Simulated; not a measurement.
# C₂F₄O: a spread of methods and bases

Aim: run C₂F₄O under a spread of inputs, and see what each costs and gives.

Computed with an electronic-structure code, Gaussian basis. Level: the settings change from run to run.

## Step 1: The geometry

The geometry comes from an earlier relaxation with PBE0-D4 in a triple-zeta def2 set; it is a stationary point, not always the lowest conformer.

SMILES `O=C(F)C(F)(F)F`, 7 atoms, charge 0, spin multiplicity 1.

Atoms are counted from 1 here; the program's logs count them from 0.

Bond lengths: O1–C2 1.172 Å, C2–F3 1.326 Å, C2–C4 1.542 Å, C4–F5 1.330 Å, C4–F6 1.330 Å, C4–F7 1.318 Å. Angles: O1–C2–F3 124.0°, O1–C2–C4 126.4°, F3–C2–C4 109.5°, C2–C4–F5 109.8°, C2–C4–F6 109.8°, C2–C4–F7 110.2°, F5–C4–F6 108.7°, F5–C4–F7 109.1°, F6–C4–F7 109.1°.

## Step 2: CAM-B3LYP/cc-pCVTZ

This run has multiplicity 3, D3(BJ) with three-body dispersion.

The input, in.yaml:

```yaml
crystal:
  periodic: [false, false, false]
  atoms:
    - {symbol: O, position_ang: [1.064515, -1.394638, 0.698830]}
    - {symbol: C, position_ang: [0.090889, -0.797802, 0.435274]}
    - {symbol: F, position_ang: [-1.133672, -1.202290, 0.743061]}
    - {symbol: C, position_ang: [0.016717, 0.551853, -0.306547]}
    - {symbol: F, position_ang: [-0.698235, 0.415949, -1.419327]}
    - {symbol: F, position_ang: [-0.568649, 1.460376, 0.467953]}
    - {symbol: F, position_ang: [1.228435, 0.966552, -0.619244]}
basis:
  gaussian: {orbitals: cc-pCVTZ}
magnetization: {spin_polarized: true, initial_magnetization: 2}
hamiltonian: {xc: {name: CAM-B3LYP}, dispersion: d3bjatm}
```

Command:

```console
> dft run in.yaml --threads 4 --pin off --events-out ev --progress --plain --max-ram 10444MiB
```

What it wrote:

```text
Functional definition: CAM-B3LYP
  name "CAM-B3LYP"
  cite "Yanai, Tew & Handy, Chem. Phys. Lett. 393, 51 (2004) doi:10.1016/j.cplett.2004.06.011"
  cite "Iikura, Tsuneda, Yanai & Hirao, J. Chem. Phys. 115, 3540 (2001) doi:10.1063/1.1383587"
  cite "Becke, Phys. Rev. A 38, 3098 (1988) doi:10.1103/PhysRevA.38.3098"
  cite "Lee, Yang & Parr, Phys. Rev. B 37, 785 (1988) doi:10.1103/PhysRevB.37.785"
  cite "Vosko, Wilk & Nusair, Can. J. Phys. 58, 1200 (1980) doi:10.1139/p80-159"
  parameter alpha = 0.19
  parameter beta = 0.46
  parameter omega = 0.33/bohr
  parameter ac = 0.81
  # Exact exchange under (alpha + beta erf(omega r))/r, Becke's under what is left of 1/r.
  exchange = (1 - alpha - beta)*b88_x + beta*b88_x_sr(omega) + alpha*exact_x + beta*exact_x_lr(omega)
  correlation = (1 - ac)*vwn5_c + ac*lyp_c
1470 factors; their error is unknown
213 factors; integrals over basis functions are off by at most 4.8e-6 eV
mean field evaluation 1: about -14979.2150 eV, gradient 4.2e1 eV
mean field evaluation 2: about -14973.4571 eV, gradient 6.1e1 eV
mean field evaluation 4: about -14984.9710 eV, gradient 5.3e0 eV
mean field evaluation 8: about -14985.1683 eV, gradient 2.2e-1 eV
mean field evaluation 16: about -14985.1553 eV, gradient 2.5e-3 eV
mean field -14985.15527798 eV, -550.6942991628 hartree, gradient 4.1e-5 eV, S^2 2.006632; 2 other end points of the search recorded, 0 dependent functions left out
reference -14985.15535497 eV, -550.6943019920 hartree; 29, 27 occupied and 272, 274 virtual orbitals, 1470 factors
Total energy: -14985.23360629 eV, -550.6971776750 hartree
```

It took 13 s on 4 threads of Arm Neoverse V1, shared host; peak memory 1.2 GiB.

⟨S²⟩ 2.007.

## Step 3: B3LYP/cc-pVTZ-DK

Options: atoms shaken by 0.15 Å, a grid of angular degree 23, the search for lower states set to full.

The input, in.yaml:

```yaml
crystal:
  periodic: [false, false, false]
  atoms:
    - {symbol: O, position_ang: [0.880217, -1.578363, 0.525920]}
    - {symbol: C, position_ang: [0.175226, -0.658277, 0.724817]}
    - {symbol: F, position_ang: [-1.396152, -1.183385, 0.597757]}
    - {symbol: C, position_ang: [-0.339335, 0.389151, -0.312325]}
    - {symbol: F, position_ang: [-0.649203, 0.496397, -1.097027]}
    - {symbol: F, position_ang: [-0.770361, 1.547797, 0.530959]}
    - {symbol: F, position_ang: [1.078247, 0.889408, -0.671037]}
basis:
  gaussian: {orbitals: cc-pVTZ-DK, final_grid: {core_spheres: 8, valence_spheres: 7, degree: 23}}
hamiltonian: {xc: {name: B3LYP}}
scf: {lower_state_search: full}
```

The command is unchanged.

What it wrote, shortened:

```text
Functional definition: B3LYP
  name "B3LYP"
  cite "Stephens, Devlin, Chabalowski & Frisch, J. Phys. Chem. 98, 11623 (1994) doi:10.1021/j100096a001"
  cite "Becke, Phys. Rev. A 38, 3098 (1988) doi:10.1103/PhysRevA.38.3098"
  cite "Lee, Yang & Parr, Phys. Rev. B 37, 785 (1988) doi:10.1103/PhysRevB.37.785"
  cite "Vosko, Wilk & Nusair, Can. J. Phys. 58, 1200 (1980) doi:10.1139/p80-159"
[...]
1081 factors; their error is unknown
[...]
mean field -14987.27889439 eV, -550.7723406263 hartree, gradient 5.9e-5 eV, S^2 0.000000; 1 other end points of the search recorded, 0 dependent functions left out
reference -14987.27908170 eV, -550.7723475097 hartree; 28, 28 occupied and 182, 182 virtual orbitals, 1081 factors
Total energy: -14987.27908170 eV, -550.7723475097 hartree
Relativity: scalar
```

It took 2.7 s on 4 threads of Arm Neoverse V1, shared host; peak memory 0.6 GiB.

## Step 4: CCSD(T)/6-31G*

Options: 4 DIIS vectors.

The input, in.yaml:

```yaml
crystal:
  periodic: [false, false, false]
  atoms:
    - {symbol: O, position_ang: [1.064515, -1.394638, 0.698830]}
    - {symbol: C, position_ang: [0.090889, -0.797802, 0.435274]}
    - {symbol: F, position_ang: [-1.133672, -1.202290, 0.743061]}
    - {symbol: C, position_ang: [0.016717, 0.551853, -0.306547]}
    - {symbol: F, position_ang: [-0.698235, 0.415949, -1.419327]}
    - {symbol: F, position_ang: [-0.568649, 1.460376, 0.467953]}
    - {symbol: F, position_ang: [1.228435, 0.966552, -0.619244]}
basis:
  gaussian: {orbitals: "6-31G*"}
hamiltonian: {xc: {name: HF}}
correlation: {method: ccsd_t, diis_vectors: 4}
```

Same command.

What it wrote, shortened:

```text
Functional definition: HF
  name "HF"
  cite "Fock, Z. Phys. 61, 126 (1930) doi:10.1007/BF01340294"
  parent pbe
[...]
920 factors; integrals over basis functions are off by at most 9.2e-4 eV
[...]
mean field -14921.51772973 eV, -548.3556623995 hartree, gradient 1.0e-6 eV, S^2 0.000000; 0 other end points of the search recorded, 0 dependent functions left out
7 core orbitals not correlated: weight in the atoms' cores, before any rotation towards them, 1.000 or more for the frozen orbitals, at most 0.000 for the correlated occupied ones
reference -14921.51772973 eV, -548.3556623995 hartree; 21, 21 occupied and 77, 77 virtual orbitals, 920 factors
second order -29.99943378 eV of doubles, -0.00000000 eV of singles
cycle   1  -29.31510785 eV  change    6.8e-1 eV  update   1.4e-1
[...]
cycle  11  -30.21787406 eV  change   -1.9e-5 eV  update   5.0e-6
perturbative correction -0.82307971 eV, -0.0302476213 hartree
Total energy: -14952.55868349 eV, -549.4963964099 hartree
```

Run time: 12 s. Hardware: 4 threads of Arm Neoverse V1, shared host; peak memory 0.52 GiB.

T1 0.014.

## Step 5: SPW92/aug-cc-pVDZ

This run has density fitting with cc-pVTZ-jkfit, high accuracy.

in.yaml: that of step 4 with these lines changed.

```diff
@@ -11,4 +11,4 @@
 basis:
-  gaussian: {orbitals: "6-31G*"}
-hamiltonian: {xc: {name: HF}}
-correlation: {method: ccsd_t, diis_vectors: 4}
+  gaussian: {orbitals: aug-cc-pVDZ, fitting: {mean_field: cc-pVTZ-jkfit}}
+hamiltonian: {xc: {name: SPW92}}
+accuracy: high
```

The command is unchanged.

What it wrote:

```text
Functional definition: SPW92
  name "SPW92"
  cite "Dirac, Proc. Camb. Phil. Soc. 26, 376 (1930) doi:10.1017/S0305004100016108"
  cite "Slater, Phys. Rev. 81, 385 (1951) doi:10.1103/PhysRev.81.385"
  cite "Perdew & Wang, Phys. Rev. B 45, 13244 (1992) doi:10.1103/PhysRevB.45.13244"
  exchange = slater_x
  correlation = pw_c
553 factors; integrals over basis functions are off by at most 2.3e-1 eV
mean field evaluation 1: about -14883.6703 eV, gradient 5.5e1 eV
mean field evaluation 2: about -14859.6550 eV, gradient 1.2e2 eV
mean field evaluation 4: about -14888.5457 eV, gradient 7.6e0 eV
mean field evaluation 8: about -14888.6320 eV, gradient 4.2e-2 eV
mean field evaluation 16: about -14888.6350 eV, gradient 8.7e-6 eV
mean field -14888.63499452 eV, -547.1472441694 hartree, gradient 4.3e-8 eV, S^2 0.000000; 0 other end points of the search recorded, 0 dependent functions left out
reference -14888.63499962 eV, -547.1472443567 hartree; 28, 28 occupied and 133, 133 virtual orbitals, 553 factors
Total energy: -14888.63499962 eV, -547.1472443567 hartree
```

It took 1.4 s on 4 threads of Arm Neoverse V1, shared host.

## Step 6: B97M-V/def2-TZVPD

Set apart from the defaults: multiplicity 3, restricted open-shell orbitals, coordinates scaled by 0.96.

The input, in.yaml:

```yaml
crystal:
  periodic: [false, false, false]
  atoms:
    - {symbol: O, position_ang: [1.021934, -1.338853, 0.670877]}
    - {symbol: C, position_ang: [0.087253, -0.765890, 0.417863]}
    - {symbol: F, position_ang: [-1.088325, -1.154199, 0.713339]}
    - {symbol: C, position_ang: [0.016048, 0.529779, -0.294285]}
    - {symbol: F, position_ang: [-0.670305, 0.399311, -1.362554]}
    - {symbol: F, position_ang: [-0.545903, 1.401961, 0.449235]}
    - {symbol: F, position_ang: [1.179298, 0.927890, -0.594474]}
basis:
  gaussian: {orbitals: def2-TZVPD}
magnetization: {spin_polarized: false, initial_magnetization: 2}
hamiltonian: {xc: {name: B97M-V}}
output: {forces: true}
```

Same command.

What it wrote, shortened:

```text
Functional definition: B97M-V
  name "B97M-V"
  cite "Mardirossian & Head-Gordon, J. Chem. Phys. 142, 074111 (2015) doi:10.1063/1.4907719"
  cite "Becke, J. Chem. Phys. 107, 8554 (1997) doi:10.1063/1.475007"
  cite "Vydrov & Van Voorhis, J. Chem. Phys. 133, 244103 (2010) doi:10.1063/1.3521275"
  # Of w^i u^j: cxij and so on, Table III.
[...]
  gx(w, u) = cx00 + cx01*u + cx02*u^2 + (cx10 + cx11*u)*w
  gss(w, u) = css00 + css02*u^2 + css10*w + (css32*w^3 + css42*w^4)*u^2
  gos(w, u) = cos00 + cos01*u + cos03*u^3 + cos10*w + cos32*w^3*u^2
[...]
      + integral(e_c_pw_mod_opposite_spin*gos(b97_w_opposite, b97_u_opposite)) + vv10(b, c)
1320 factors; their error is unknown
[...]
mean field -14984.13079592 eV, -550.6566501415 hartree, gradient 7.5e-5 eV, S^2 2.000000; 1 other end points of the search recorded, 0 dependent functions left out
[...]
reference -14984.13089499 eV, -550.6566537821 hartree; 29, 27 occupied and 245, 247 virtual orbitals, 1320 factors
Total energy: -14984.13089499 eV, -550.6566537821 hartree
Atom 0 at     1.021934    -1.338853     0.670877 Å, force    13.519675    -8.365902     3.703102 eV/Å
Atom 1 at     0.087253    -0.765890     0.417863 Å, force    -9.954297     8.743190    -4.156551 eV/Å
Atom 2 at    -1.088325    -1.154199     0.713339 Å, force    -3.945792    -1.841698     1.289752 eV/Å
Atom 3 at     0.016048     0.529779    -0.294285 Å, force     1.109611    -2.438291     1.273260 eV/Å
Atom 4 at    -0.670305     0.399311    -1.362554 Å, force    -2.308300    -0.049354    -3.029516 eV/Å
Atom 5 at    -0.545903     1.401961     0.449235 Å, force    -1.971446     2.665445     1.875669 eV/Å
Atom 6 at     1.179298     0.927890    -0.594474 Å, force     3.550549     1.286610    -0.955716 eV/Å
Dipole moment:     0.002960    -0.007382     0.003881 e Å
```

Wall time 31 s (4 threads of Arm Neoverse V1, shared host); peak memory 0.81 GiB.

Largest force 16.324 eV/Å, dipole 0.04 D.

## Step 7: B97M-V/def2-TZVP

Options: unrestricted orbitals.

The input, in.yaml:

```yaml
crystal:
  periodic: [false, false, false]
  atoms:
    - {symbol: O, position_ang: [1.064515, -1.394638, 0.698830]}
    - {symbol: C, position_ang: [0.090889, -0.797802, 0.435274]}
    - {symbol: F, position_ang: [-1.133672, -1.202290, 0.743061]}
    - {symbol: C, position_ang: [0.016717, 0.551853, -0.306547]}
    - {symbol: F, position_ang: [-0.698235, 0.415949, -1.419327]}
    - {symbol: F, position_ang: [-0.568649, 1.460376, 0.467953]}
    - {symbol: F, position_ang: [1.228435, 0.966552, -0.619244]}
basis:
  gaussian: {orbitals: def2-TZVP}
magnetization: {spin_polarized: true, initial_magnetization: 0}
hamiltonian: {xc: {name: B97M-V}}
```

Launched as before.

What it wrote, shortened:

```text
Functional definition: B97M-V
  name "B97M-V"
  cite "Mardirossian & Head-Gordon, J. Chem. Phys. 142, 074111 (2015) doi:10.1063/1.4907719"
  cite "Becke, J. Chem. Phys. 107, 8554 (1997) doi:10.1063/1.475007"
  cite "Vydrov & Van Voorhis, J. Chem. Phys. 133, 244103 (2010) doi:10.1063/1.3521275"
  # Of w^i u^j: cxij and so on, Table III.
[...]
  gx(w, u) = cx00 + cx01*u + cx02*u^2 + (cx10 + cx11*u)*w
  gss(w, u) = css00 + css02*u^2 + css10*w + (css32*w^3 + css42*w^4)*u^2
  gos(w, u) = cos00 + cos01*u + cos03*u^3 + cos10*w + cos32*w^3*u^2
[...]
      + integral(e_c_pw_mod_opposite_spin*gos(b97_w_opposite, b97_u_opposite)) + vv10(b, c)
1135 factors; their error is unknown
[...]
mean field -14990.44298101 eV, -550.8886186650 hartree, gradient 6.6e-5 eV, S^2 0.000000; 0 other end points of the search recorded, 0 dependent functions left out
reference -14990.44301406 eV, -550.8886198796 hartree; 28, 28 occupied and 189, 189 virtual orbitals, 1135 factors
Total energy: -14990.44301406 eV, -550.8886198796 hartree
```

It took 15 s on 4 threads of Arm Neoverse V1, shared host.

⟨S²⟩ 0.000.

## Step 8: r2SCAN50/STO-3G

in.yaml: that of step 7 with these lines changed.

```diff
@@ -11,4 +11,3 @@
 basis:
-  gaussian: {orbitals: def2-TZVP}
-magnetization: {spin_polarized: true, initial_magnetization: 0}
-hamiltonian: {xc: {name: B97M-V}}
+  gaussian: {orbitals: STO-3G}
+hamiltonian: {xc: {name: r2SCAN50}}
```

Launched as before.

What it wrote, shortened:

```text
Functional definition: r2SCAN50
  name "r2SCAN50"
  cite "Bursch, Neugebauer, Ehlert & Grimme, J. Chem. Phys. 156, 134105 (2022) doi:10.1063/5.0086040"
  cite "Furness, Kaplan, Ning, Perdew & Sun, J. Phys. Chem. Lett. 11, 8208 (2020) doi:10.1021/acs.jpclett.0c02405"
  cite "Furness, Kaplan, Ning, Perdew & Sun, J. Phys. Chem. Lett. 11, 9248 (2020) doi:10.1021/acs.jpclett.0c03077"
  parent r2scan
[...]
520 factors; integrals over basis functions are off by at most 3.5e-5 eV
[...]
mean field -14769.75643525 eV, -542.7785376951 hartree, gradient 7.7e-5 eV, S^2 0.000000; 0 other end points of the search recorded, 0 dependent functions left out
reference -14769.75643635 eV, -542.7785377353 hartree; 28, 28 occupied and 7, 7 virtual orbitals, 520 factors
Total energy: -14769.75643635 eV, -542.7785377353 hartree
```

It took 0.95 s on 4 threads of Arm Neoverse V1, shared host.

## Step 9: wB97/ANO-RCC-VTZP

This run has coordinates scaled by 0.92.

The input, in.yaml:

```yaml
crystal:
  periodic: [false, false, false]
  atoms:
    - {symbol: O, position_ang: [0.979354, -1.283067, 0.642923]}
    - {symbol: C, position_ang: [0.083618, -0.733977, 0.400452]}
    - {symbol: F, position_ang: [-1.042978, -1.106107, 0.683616]}
    - {symbol: C, position_ang: [0.015379, 0.507705, -0.282023]}
    - {symbol: F, position_ang: [-0.642376, 0.382673, -1.305781]}
    - {symbol: F, position_ang: [-0.523157, 1.343546, 0.430516]}
    - {symbol: F, position_ang: [1.130160, 0.889228, -0.569704]}
basis:
  gaussian: {orbitals: ANO-RCC-VTZP}
hamiltonian: {xc: {name: wB97}}
output: {forces: true}
```

Same command.

What it wrote, shortened:

```text
Functional definition: wB97
  name "wB97"
  cite "Chai & Head-Gordon, J. Chem. Phys. 128, 084106 (2008) doi:10.1063/1.2834918"
  cite "Becke, J. Chem. Phys. 107, 8554 (1997) doi:10.1063/1.475007"
[...]
  # The coefficients of nought are those of the uniform gas.
[...]
      + integral(e_c_pw_opposite_spin*poly(b97_u_opposite, 1, cos1, cos2, cos3, cos4))
1486 factors; their error is unknown
395 factors; integrals over basis functions are off by at most 4.8e-6 eV
[...]
mean field -15002.40115319 eV, -551.3280733869 hartree, gradient 2.4e-5 eV, S^2 0.000000; 0 other end points of the search recorded, 0 dependent functions left out
[...]
reference -15002.40113666 eV, -551.3280727794 hartree; 28, 28 occupied and 182, 182 virtual orbitals, 1486 factors
Total energy: -15002.40113666 eV, -551.3280727794 hartree
Relativity: scalar
Atom 0 at     0.979354    -1.283067     0.642923 Å, force    12.770295    -7.707268     3.389920 eV/Å
Atom 1 at     0.083618    -0.733977     0.400452 Å, force    -5.164357     4.873065    -2.342873 eV/Å
Atom 2 at    -1.042978    -1.106107     0.683616 Å, force    -7.549460    -2.604034     1.958642 eV/Å
Atom 3 at     0.015379     0.507705    -0.282023 Å, force     0.270723    -2.354364     1.284419 eV/Å
Atom 4 at    -0.642376     0.382673    -1.305781 Å, force    -4.895465    -1.095200    -7.537623 eV/Å
Atom 5 at    -0.523157     1.343546     0.430516 Å, force    -4.007120     6.063901     5.399058 eV/Å
Atom 6 at     1.130160     0.889228    -0.569704 Å, force     8.575384     2.823900    -2.151542 eV/Å
Dipole moment:    -0.166576     0.103684    -0.045966 e Å
```

Wall time 13 s (4 threads of Arm Neoverse V1, shared host); peak memory 0.61 GiB.

Largest force 15.296 eV/Å, dipole 0.97 D.

## Step 10: RPA/cc-pCVTZ

Options: density fitting with def2-universal-jkfit, relativity set to scalar.

The input, in.yaml:

```yaml
crystal:
  periodic: [false, false, false]
  atoms:
    - {symbol: O, position_ang: [1.064515, -1.394638, 0.698830]}
    - {symbol: C, position_ang: [0.090889, -0.797802, 0.435274]}
    - {symbol: F, position_ang: [-1.133672, -1.202290, 0.743061]}
    - {symbol: C, position_ang: [0.016717, 0.551853, -0.306547]}
    - {symbol: F, position_ang: [-0.698235, 0.415949, -1.419327]}
    - {symbol: F, position_ang: [-0.568649, 1.460376, 0.467953]}
    - {symbol: F, position_ang: [1.228435, 0.966552, -0.619244]}
basis:
  gaussian: {orbitals: cc-pCVTZ, fitting: {mean_field: def2-universal-jkfit}}
hamiltonian: {xc: {name: HSE06}, pseudopotentials: {relativity: scalar}}
correlation: {method: rpa}
```

Same command.

What it wrote, shortened:

```text
Functional definition: HSE06
  name "HSE06"
  cite "Heyd, Scuseria & Ernzerhof, J. Chem. Phys. 118, 8207 (2003) doi:10.1063/1.1564060"
  cite "Krukau, Vydrov, Izmaylov & Scuseria, J. Chem. Phys. 125, 224106 (2006) doi:10.1063/1.2404663"
  cite "Heyd & Scuseria, J. Chem. Phys. 120, 7274 (2004) doi:10.1063/1.1668634"
  cite "Ernzerhof & Perdew, J. Chem. Phys. 109, 3313 (1998) doi:10.1063/1.476928"
  cite "Perdew, Burke & Ernzerhof, Phys. Rev. Lett. 77, 3865 (1996) doi:10.1103/PhysRevLett.77.3865"
  parent pbe
[...]
  # The whole range is PBE's own exchange, as in plane waves. The composition of these papers is wPBEh.
[...]
535 factors; integrals over basis functions are off by at most 2.0e1 eV
535 factors; integrals over basis functions are off by at most 1.8e-7 eV
[...]
mean field -14990.19378842 eV, -550.8794610060 hartree, gradient 8.9e-6 eV, S^2 0.000000; 0 other end points of the search recorded, 0 dependent functions left out
7 core orbitals not correlated: weight in the atoms' cores, before any rotation towards them, 1.000 or more for the frozen orbitals, at most 0.000 for the correlated occupied ones
reference -14937.08567320 eV, -548.9277737697 hartree; 21, 21 occupied and 273, 273 virtual orbitals, 535 factors
Total energy: -14995.84732857 eV, -551.0872247746 hartree
Relativity: scalar
```

Run time: 5.5 s. Hardware: 4 threads of Arm Neoverse V1, shared host; peak memory 0.69 GiB.

## Step 11: The runs in one table

```tsv
level	charge	multiplicity	geometry	functions	energy (eV)	time
CAM-B3LYP/cc-pCVTZ	0	3	relaxed	301	-14985.234	13 s
B3LYP/cc-pVTZ-DK	0	1	shaken	210	-14987.279	2.7 s
CCSD(T)/6-31G*	0	1	relaxed	105	-14952.559	12 s
SPW92/aug-cc-pVDZ	0	1	relaxed	161	-14888.635	1.4 s
B97M-V/def2-TZVPD	0	3	scaled	274	-14984.131	31 s
B97M-V/def2-TZVP	0	1	relaxed	217	-14990.443	15 s
r2SCAN50/STO-3G	0	1	relaxed	35	-14769.756	0.95 s
wB97/ANO-RCC-VTZP	0	1	scaled	210	-15002.401	13 s
RPA/cc-pCVTZ	0	1	relaxed	301	-14995.847	5.5 s
```

## Step 12: Summary of results

| quantity | value |
| --- | --- |
| runs | 9 |
| quickest | r2SCAN50/STO-3G, 0.95 s |
| slowest | B97M-V/def2-TZVPD, 31 s |
| spread of total energies, same state and geometry | 226.1 eV |

What this shows: Run time spans a factor of 33, from r2SCAN50/STO-3G to B97M-V/def2-TZVPD. The jobs differ in tasks and options as well as level. The totals spread over 226 eV; they can't be compared across methods or bases.
